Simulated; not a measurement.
# O interstitial in ZnSe2, part 4 of 4

A defect calculation: O interstitial in ZnSe2, supercell of 48 sites, in the charges 0, -1, -2.

DFT PBE, scalar-relativistic, plane waves, PAW.

**11. Relaxing the defect, charge -2**

The start comes from the relaxed geometry of the nearest charge.

input.yaml reads:

```yaml
crystal:
  lattice:
    - [-6.3640646561, 6.3640646561, 6.3640646561]
    - [6.3640646561, -6.3640646561, 6.3640646561]
    - [6.3640646561, 6.3640646561, -6.3640646561]
  atoms:
    - { symbol: Zn, position: [0.7466115457, 0.7512917704, 0.4975552249] }
    - { symbol: Zn, position: [0.2425235176, 0.2479035397, 0.4933287153] }
    - { symbol: Zn, position: [0.2453784071, 0.7350456527, -0.0128811412] }
    - { symbol: Zn, position: [0.7550403787, 0.261352807, 0.0102775577] }
    - { symbol: Zn, position: [0.2480593023, 0.4986677792, 0.2423016343] }
    - { symbol: Zn, position: [0.7520187885, 0.0056428451, 0.2543889363] }
    - { symbol: Zn, position: [0.7477755063, 0.5004130079, 0.7521086931] }
    - { symbol: Zn, position: [0.2556837739, 0.0104190893, 0.7581232281] }
    - { symbol: Zn, position: [0.5008722911, 0.7493156835, 0.7483460142] }
    - { symbol: Zn, position: [0.0026288271, 0.2565367695, 0.7499408616] }
    - { symbol: Zn, position: [0.0061825805, 0.7531330223, 0.2599152607] }
    - { symbol: Zn, position: [0.5172001636, 0.2666866073, 0.260490978] }
    - { symbol: Zn, position: [0.5062022007, 0.004437857, 0.5120851026] }
    - { symbol: Zn, position: [0.005583993, 0.5041881067, 0.5049057933] }
    - { symbol: Zn, position: [-0.0376758338, -0.0299494818, -0.0323848852] }
    - { symbol: Zn, position: [0.5017445319, 0.5011347407, -0.0004626165] }
    - { symbol: Se, position: [0.6468174622, 0.2563888504, 0.5074264662] }
    - { symbol: Se, position: [0.1455861608, 0.7535812442, 0.5063778648] }
    - { symbol: Se, position: [0.1400749494, 0.2638865446, -0.0091814608] }
    - { symbol: Se, position: [0.6403853323, 0.7523898058, -5.52707e-05] }
    - { symbol: Se, position: [0.2540678488, 0.5038001428, 0.6397267645] }
    - { symbol: Se, position: [0.7505844417, 0.0017669841, 0.6410364748] }
    - { symbol: Se, position: [0.7534407916, 0.5066505913, 0.1448218481] }
    - { symbol: Se, position: [0.2835211706, 0.0015437245, 0.1667711905] }
    - { symbol: Se, position: [0.4998333208, 0.6445279301, 0.2494134647] }
    - { symbol: Se, position: [-0.0090739832, 0.1416973195, 0.252152465] }
    - { symbol: Se, position: [-0.0018971072, 0.6431994305, 0.74890933] }
    - { symbol: Se, position: [0.5054461125, 0.1473810578, 0.7585568183] }
    - { symbol: Se, position: [0.6059257894, 0.605631878, 0.6041340219] }
    - { symbol: Se, position: [0.1118078958, 0.1117488222, 0.6094793221] }
    - { symbol: Se, position: [0.1098318165, 0.6140776326, 0.1104366341] }
    - { symbol: Se, position: [0.6116428815, 0.1151627845, 0.1112845201] }
    - { symbol: Se, position: [0.359677069, 0.7500510714, 0.5006153687] }
    - { symbol: Se, position: [0.8627192645, 0.2544312947, 0.507001349] }
    - { symbol: Se, position: [0.8572762044, 0.7460846054, 0.0004165861] }
    - { symbol: Se, position: [0.3600074719, 0.2586656167, 0.0026514527] }
    - { symbol: Se, position: [0.7563801283, 0.5077417569, 0.3633166614] }
    - { symbol: Se, position: [0.2560264474, 0.0006276213, 0.3754887868] }
    - { symbol: Se, position: [0.2529481311, 0.5009923694, 0.8556592984] }
    - { symbol: Se, position: [0.7454073251, 0.0017014972, 0.8582888837] }
    - { symbol: Se, position: [0.4991266955, 0.3603014941, 0.750099837] }
    - { symbol: Se, position: [-0.0033923081, 0.8594889183, 0.7415804896] }
    - { symbol: Se, position: [0.0021854557, 0.363559857, 0.255406546] }
    - { symbol: Se, position: [0.5049364648, 0.8671820176, 0.2549431791] }
    - { symbol: Se, position: [0.3876768451, 0.3868127419, 0.385109067] }
    - { symbol: Se, position: [0.8920922777, 0.8931743172, 0.3908279102] }
    - { symbol: Se, position: [0.8906647822, 0.3935826309, 0.8949132545] }
    - { symbol: Se, position: [0.3895651023, 0.8952427497, 0.893778873] }
    - { symbol: O, position: [0.175020643, 0.0771334725, 0.1091440747] }
  host:
    lattice:
      - [6.3640646561, 0.0, 0.0]
      - [0.0, 6.3640646561, 0.0]
      - [0.0, 0.0, 6.3640646561]
    atoms:
      - { symbol: Zn, position: [0.5, 0.5, 0.0] }
      - { symbol: Zn, position: [0.5, 0.0, 0.5] }
      - { symbol: Zn, position: [0.0, 0.5, 0.5] }
      - { symbol: Zn, position: [0.0, 0.0, 0.0] }
      - { symbol: Se, position: [0.1086249929, 0.8913750071, 0.3913750071] }
      - { symbol: Se, position: [0.8913750071, 0.3913750071, 0.1086249929] }
      - { symbol: Se, position: [0.3913750071, 0.1086249929, 0.8913750071] }
      - { symbol: Se, position: [0.6086249929, 0.6086249929, 0.6086249929] }
      - { symbol: Se, position: [0.8913750071, 0.1086249929, 0.6086249929] }
      - { symbol: Se, position: [0.1086249929, 0.6086249929, 0.8913750071] }
      - { symbol: Se, position: [0.6086249929, 0.8913750071, 0.1086249929] }
      - { symbol: Se, position: [0.3913750071, 0.3913750071, 0.3913750071] }
total_charge: -2
basis:
  ecutwfc: 420
  xc_grid: 2
kpoints:
  mp_grid: { grid: [2, 2, 2], shift: [0.5, 0.5, 0.5] }
hamiltonian:
  xc: pbe
scf:
  occupations: { method: gaussian, width: 0.01 }
output:
  forces: true
  stress: false
  eigenvalues: true
  charged_corrections:
    defect_position: [0.23214286, 0.19642857, 0.17857143]
    epsilon: [[25.6335, 0.0, 0.0], [0.0, 25.6335, 0.0], [0.0, 0.0, 25.6335]]
  write_density: true
  write_potential: true
  elf: true
  volumetric_format: npy
relax:
  adjacent_minimum: "off"
  f_tol: 0.025
  max_steps: 45
```

Started as:

```
> dft run input.yaml --threads 4 --pin off --max-ram 10240MiB --backend cpu --events-out ev --progress --plain --runs-dir out
```

The log of the run:

```text
Warning: RAYON_NUM_THREADS=4 ignored (pool sized by the plan → 4); use --threads N
Engine: dft, aarch64-unknown-linux-gnu
Pseudopotentials: kind: paw
Pseudopotential: Zn, paw, valence charge 12, recommended cutoff 420 eV (normal), Zn.paw
Pseudopotential: Se, paw, valence charge 16, recommended cutoff 420 eV (normal), Se.paw
Pseudopotential: O, paw, valence charge 6, recommended cutoff 420 eV (normal), O.paw
Functional definition: PBE
  parameter kappa = 0.804
  parameter beta = 0.06672455060314922
  exchange = pbe_x(kappa = kappa, mu = beta*pi^2/3)
  correlation = pbe_c(beta = beta)
Crystal: 49 atoms, lattice volume = 1031.012 Å³
Basis set: ecut = 420 eV, 20209 PW (Γ), exchange–correlation on 150×150×150 points (8 copies of the dense FFT grid, shifted against one another)
Bands: 428, of which v1, the nominal top of the filled ones, is band 356 counted from 1 (355 counted from 0)
Symmetry: 1 space group operations
Space group: P1 (ITA 1), of the structure as read, at distance tolerance 1.0e-4 Å
k-points: 4 of 8 (time reversal used)
Non-local potential: Zn, projectors of the file, l = 0: 2, l = 1: 2, l = 2: 3, l = 3: 1
Non-local potential: Se, projectors of the file, l = 0: 2, l = 1: 2, l = 2: 3, l = 3: 1
Non-local potential: O, projectors of the file, l = 0: 2, l = 1: 2, l = 2: 1
PAW form: soft (Blöchl's): semilocal exchange-correlation on the pseudo side does not see the compensation charge
PAW one-centre angular grid: Zn, 590 points (default); XC on 64 Gauss nodes
PAW one-centre angular grid: Se, 590 points (default); XC on 64 Gauss nodes
PAW one-centre angular grid: O, 110 points (default); XC on 64 Gauss nodes
Initial density: superposition of atomic densities (neutral atoms scaled as one to the charged cell's electrons: chi_scale 0, normalization atom), corrected by the library's trained network
Initial wavefunctions: pseudopotential atomic-orbital guess
Functional: x = pbe(κ = 0.804, μ = 0.2195149727645171), c = pbe(β = 0.06672455060314922)
SCF iter   1: F=—  HF=-228676.642985 eV  |F-HF|=—  |Δ(HF+E_count)|=         —  Δρ=1.16e-2  dr2=1.01e0  ethr=1.77e-3  ⟨swp⟩=6.0  Hψ=6545  notcnv=0  defer=43
preconditioner: auto → LDOS  [insulator: Δε(μ)=0.026 eV  Ē_g=10.540 eV  σ=0.010 eV  W_gap=0.93  n_scr=320 (ndim 8)  ℏωp=22.9 eV  f_vac=0.012  D(μ)=10.98/eV (n_scr^D=42)  ε∞_Penn≈5.7  β→1.0]
SCF iter   2: F=—  HF=-228676.629261 eV  |F-HF|=—  |Δ(HF+E_count)|=   1.37e-2  Δρ=1.29e-2  dr2=9.48e-1  ethr=1.42e-4  ⟨swp⟩=3.0  Hψ=2800  notcnv=0  defer=263
preconditioner: auto → Resta (q_TF=auto, 2.565 Å⁻¹)  ε∞=5.4  [insulator: Δε(μ)=0.021 eV  Ē_g=10.876 eV  σ=0.010 eV  W_gap=0.85  n_scr=320 (ndim 8)  ℏωp=22.9 eV  f_vac=0.008  D(μ)=24.46/eV (n_scr^D=140)  ε∞_Penn≈5.4  β→0.5]
SCF iter   3: F=—  HF=-228676.178417 eV  |F-HF|=—  |Δ(HF+E_count)|=   4.51e-1  Δρ=2.53e-3  dr2=4.77e-2  ethr=1.33e-4  ⟨swp⟩=2.0  Hψ=2649  notcnv=0  defer=263
SCF iter   4: F=—  HF=-228676.155965 eV  |F-HF|=—  |Δ(HF+E_count)|=   2.25e-2  Δρ=7.70e-4  dr2=3.93e-3  ethr=6.70e-6  ⟨swp⟩=2.8  Hψ=2797  notcnv=0  defer=263
SCF iter   5: F=—  HF=-228676.156441 eV  |F-HF|=—  |Δ(HF+E_count)|=   4.76e-4  Δρ=1.82e-4  dr2=3.05e-4  ethr=5.51e-7  ⟨swp⟩=2.0  Hψ=2878  notcnv=0  defer=263
SCF iter   6: F=—  HF=-228676.156360 eV  |F-HF|=—  |Δ(HF+E_count)|=   8.11e-5  Δρ=9.38e-5  dr2=8.89e-5  ethr=4.28e-8  ⟨swp⟩=2.0  Hψ=2940  notcnv=0  defer=263
SCF iter   7: F=—  HF=-228676.156389 eV  |F-HF|=—  |Δ(HF+E_count)|=   2.91e-5  Δρ=4.98e-5  dr2=2.79e-5  ethr=1.25e-8  ⟨swp⟩=2.0  Hψ=2101  notcnv=0  defer=263
SCF iter   8: F=-228676.156384 eV  HF=-228676.156386 eV  |F-HF|=1.79e-6  |Δ(HF+E_count)|=   2.59e-6  Δρ=2.61e-5  dr2=7.95e-6  ethr=2.19e-9  ⟨swp⟩=16.8  Hψ=19691  notcnv=0
SCF 1 converged in 8 iterations: F = -228676.156384 eV  dr2 = 7.95e-6
relax step   1: F+E_penalty+E_count = -228676.15638439 eV  Δ(F+E_penalty+E_count) = +0.000e0 eV  max|allowed force component| = 1.990e-1 eV/Å  Δτ_max = 0.0000 Å  (8 SCF iters, dr2 threshold 1.56e-5 eV, accepted)
[... 1 line left out ...]
relax step   2: F+E_penalty+E_count = -228676.17399922 eV  Δ(F+E_penalty+E_count) = -1.761e-2 eV  max|allowed force component| = 1.615e-1 eV/Å  Δτ_max = 0.0799 Å  (7 SCF iters, dr2 threshold 2.47e-6 eV, accepted)
[... 3 lines left out ...]
relax step   5: F+E_penalty+E_count = -228676.19658447 eV  Δ(F+E_penalty+E_count) = -9.251e-3 eV  max|allowed force component| = 1.801e-1 eV/Å  Δτ_max = 0.0448 Å  (10 SCF iters, accepted)
[... 5 lines left out ...]
Step cancelled. What follows is not a result of the run: it is the report of the last solve that finished, which converged after 10 SCF iterations.
Free energy (F): -228676.196584 eV
Harris-Foulkes:  -228676.196584 eV  (|F-HF|=2.36e-9)
Internal energy: -228676.193795 eV  (E = F + TS)
E sigma→0 (E₀):  -228676.195190 eV
Entropy (-TS):   -0.002789 eV (-0.057 meV/atom)
Fermi energy:    9.838986 eV
--- Per-component energies (eV) ---
  E_band       = -11446.925903
  E_kinetic    = 6072.841237
  E_local      = -101529.291164  (includes V_loc(G=0)·N_el)
  E_nonlocal   = -9139.320840
  E_hartree    = 48337.732744
  E_xc         = -5607.949576
  E_vxc        = -4073.774896  (∫ρ·V_xc dr)
  E_paw        = -90606.750853  (= ΣΔE_a)
  E_vpaw       = 547.175812  (= ΣTr[D̂ρ^β])
  E_aug_tail   = -0.022497  (compensation charges beyond the density's cutoff)
  E_ewald      = -76203.432846
  E_smearing   = -0.002789  (= −TS)
  E_closure    = 0.000000  (closes the sum)
  E_deformation_potential = -28.118011  (in the stress; not in F)
  Σ components = -228676.196584   (vs F -228676.196584, Δ=0.00e0)
--- Forces (eV/Å), atoms counted from 1 ---
  atom   1  Zn    -0.04156151    -0.01737446    -0.02207749
  atom   2  Zn     0.01281322     0.02278227     0.00833658
  atom   3  Zn     0.01001982     0.02262876     0.00325563
  atom   4  Zn     0.01892663    -0.01307791    -0.00259153
  atom   5  Zn    -0.00590721     0.01525812     0.02726977
  atom   6  Zn    -0.00444270     0.00724759    -0.02452423
  atom   7  Zn    -0.00220231    -0.02084799    -0.00306784
  atom   8  Zn     0.01167239    -0.02328887     0.01395349
  atom   9  Zn    -0.04364569     0.00763774    -0.02625076
  atom  10  Zn    -0.00905126     0.01230549     0.02221542
  atom  11  Zn     0.02112986     0.01371617     0.00404270
  atom  12  Zn     0.01090763    -0.02491978    -0.00867376
  atom  13  Zn    -0.01625731    -0.02328501    -0.01592575
  atom  14  Zn     0.00440760    -0.01004537     0.01175259
  atom  15  Zn    -0.01162147     0.03850346    -0.00029597
  atom  16  Zn     0.01310861    -0.01433279    -0.03077016
  atom  17  Se    -0.00080530    -0.00479991     0.04195055
  atom  18  Se     0.01292594    -0.01045954     0.00865901
  atom  19  Se    -0.00038954     0.00467483     0.01506082
  atom  20  Se     0.04872189    -0.01965322    -0.01176170
  atom  21  Se     0.01183445    -0.00053446     0.00774728
  atom  22  Se    -0.01755583     0.00232470    -0.01169673
  atom  23  Se     0.01249512     0.00574519    -0.02201985
  atom  24  Se    -0.04898962     0.07337815     0.02794710
  atom  25  Se    -0.09152468     0.13815246    -0.08457360
  atom  26  Se     0.00831919    -0.02059810     0.00790561
  atom  27  Se     0.00606227    -0.02699040     0.01965395
  atom  28  Se     0.00006365     0.02316178     0.01403525
  atom  29  Se     0.01102474    -0.00312939     0.01348895
  atom  30  Se     0.00143687    -0.00514214    -0.00849289
  atom  31  Se    -0.02997014     0.00403111     0.00172897
  atom  32  Se    -0.04207800    -0.04396534    -0.00969317
  atom  33  Se    -0.00555237     0.00664923    -0.01046069
  atom  34  Se    -0.00616368    -0.00159655    -0.05599907
  atom  35  Se    -0.02215604    -0.00587718     0.03270234
  atom  36  Se    -0.04340765     0.00639959    -0.03546351
  atom  37  Se    -0.04090100     0.01367610     0.00362420
  atom  38  Se    -0.00870359     0.00196695    -0.00122265
  atom  39  Se    -0.00371552    -0.00664824     0.01707964
  atom  40  Se     0.02196441     0.00361674     0.00290196
  atom  41  Se    -0.02992979     0.00720652    -0.01842575
  atom  42  Se     0.00731823     0.00197649    -0.00537054
  atom  43  Se     0.00513232     0.01301072    -0.01994739
  atom  44  Se     0.16713353    -0.18006876     0.10365552
  atom  45  Se    -0.00534063     0.01297376    -0.02750234
  atom  46  Se     0.02600844    -0.00253907     0.01526308
  atom  47  Se     0.02489242     0.01754422     0.00650981
  atom  48  Se     0.02038285     0.03276385     0.01520555
  atom  49  O      0.04318318    -0.03014771     0.01089107
  max |Σ_I F_I| component: 2.95e-5 eV/Å
--- Charged-cell corrections in eV (Makov–Payne, q = -2.000 e, ε = 25.634) ---
  F (periodic)     = -228676.196584  (uncorrected; the corrections below are reported, never added to it)
  E_corr1          = +0.321232  (monopole, q²α_M/2εL)
  F Makov-Payne    = -228675.875352  (F + E_corr1; no measured alignment; for a localised charge, not one spread in a band: unchecked)
  no potential alignment in this run, which stands beside a crystal: run the host's input off dft write-host-input, and read the two finished runs by dft place-levels (neither reads a slab, a wire or a sheet, whose cell leaves a vacuum)
--- Band table (eV) ---
[... 4 lines left out ...]
End of that report.
Error: SIGTERM received: cancelled by the caller after 3 completed SCF iterations
```

Wall time 14 min (4 threads of Arm Neoverse V1, shared host).

The steps of the relaxation:

| step | energy from step 1 (eV/cell) | largest force component (eV/Å) |
| --- | --- | --- |
| 1 | 0.0000 | 0.1990 |
| 2 | -0.0176 | 0.1615 |
| 3 | -0.0284 | 0.0657 |
| 4 | -0.0309 | 0.0525 |
| 5 | -0.0402 | 0.1801 |

Step 1 is the start. The job hit its time limit at 5 steps, unconverged.

Largest move: Se44, 0.10 Å.

**12. Formation energy and levels**

| charge | E(defect cell) - E(host) (eV) | image and alignment correction (eV) | over the neutral state, Fermi level at the valence top (eV) | formation energy (eV) | moment over the host's (μB) | largest move (Å) | neighbours |
| --- | --- | --- | --- | --- | --- | --- | --- |
| 0 | -565.120 | 0.000 | 0.000 | -0.15 | 0.00 | 1.10 | 1 Se at 1.74 Å, 1 Zn at 1.95 Å, 1 Se at 2.84 Å |
| -1 | -555.329 | -0.027 | 0.796 | 0.64 | 0.00 | 1.11 | 1 Se at 1.74 Å, 1 Zn at 1.95 Å, 1 Se at 2.84 Å |

Atoms are taken from and returned to the elements' standard states: O -564.968 eV an atom at this level. Charged cells are corrected for image charges with the static dielectric tensor and aligned with the host's potential at far atoms (dft place-levels); the valence top of the host lies at 8.969 eV on the runs' scale, and no band-filling term is added.

| Fermi level (eV) | charge 0 | charge -1 |
| --- | --- | --- |
| 0.00 | -0.15 | 0.64 |
| 0.18 | -0.15 | 0.47 |
| 0.36 | -0.15 | 0.29 |
| 0.54 | -0.15 | 0.11 |
| 0.72 | -0.15 | -0.07 |

**13. What came out**

What follows sums up all 4 parts.

| quantity | value |
| --- | --- |
| formation energy, neutral | -0.15 eV |
| nearest atoms after relaxation, one image of each, neutral | 1 Se at 1.74 Å, 1 Zn at 1.95 Å, 1 Se at 2.84 Å |
| level (0/-1) above the valence top | 0.80 eV (outside the gap) |

The formation energy is negative (-0.15 eV) against the pure elements; that shows a strong bond to the host, and competing compounds set the real limit. Spin polarisation was off in the neutral run, so a moment could not show there. Among the charges computed the stable one is 0 at the valence top and stays so across the gap of 0.72 eV. In charge -1 the extra carrier would gain by moving to a band edge of the host at this level and cell size; a small cell and a semilocal functional both favour that, so a real bound level isn't ruled out. Levels are placed in the host's Kohn-Sham gap, which is usually too small at this level and squeezes them. A cell of 48 sites leaves finite-size errors of tenths of an eV, or more where the defect fills or empties host bands. Other minima may exist. Some runs ended without the moments they were started with.

A log calls its force constants unconverged on the k mesh, so modes and the static dielectric constant formed from them are rough.
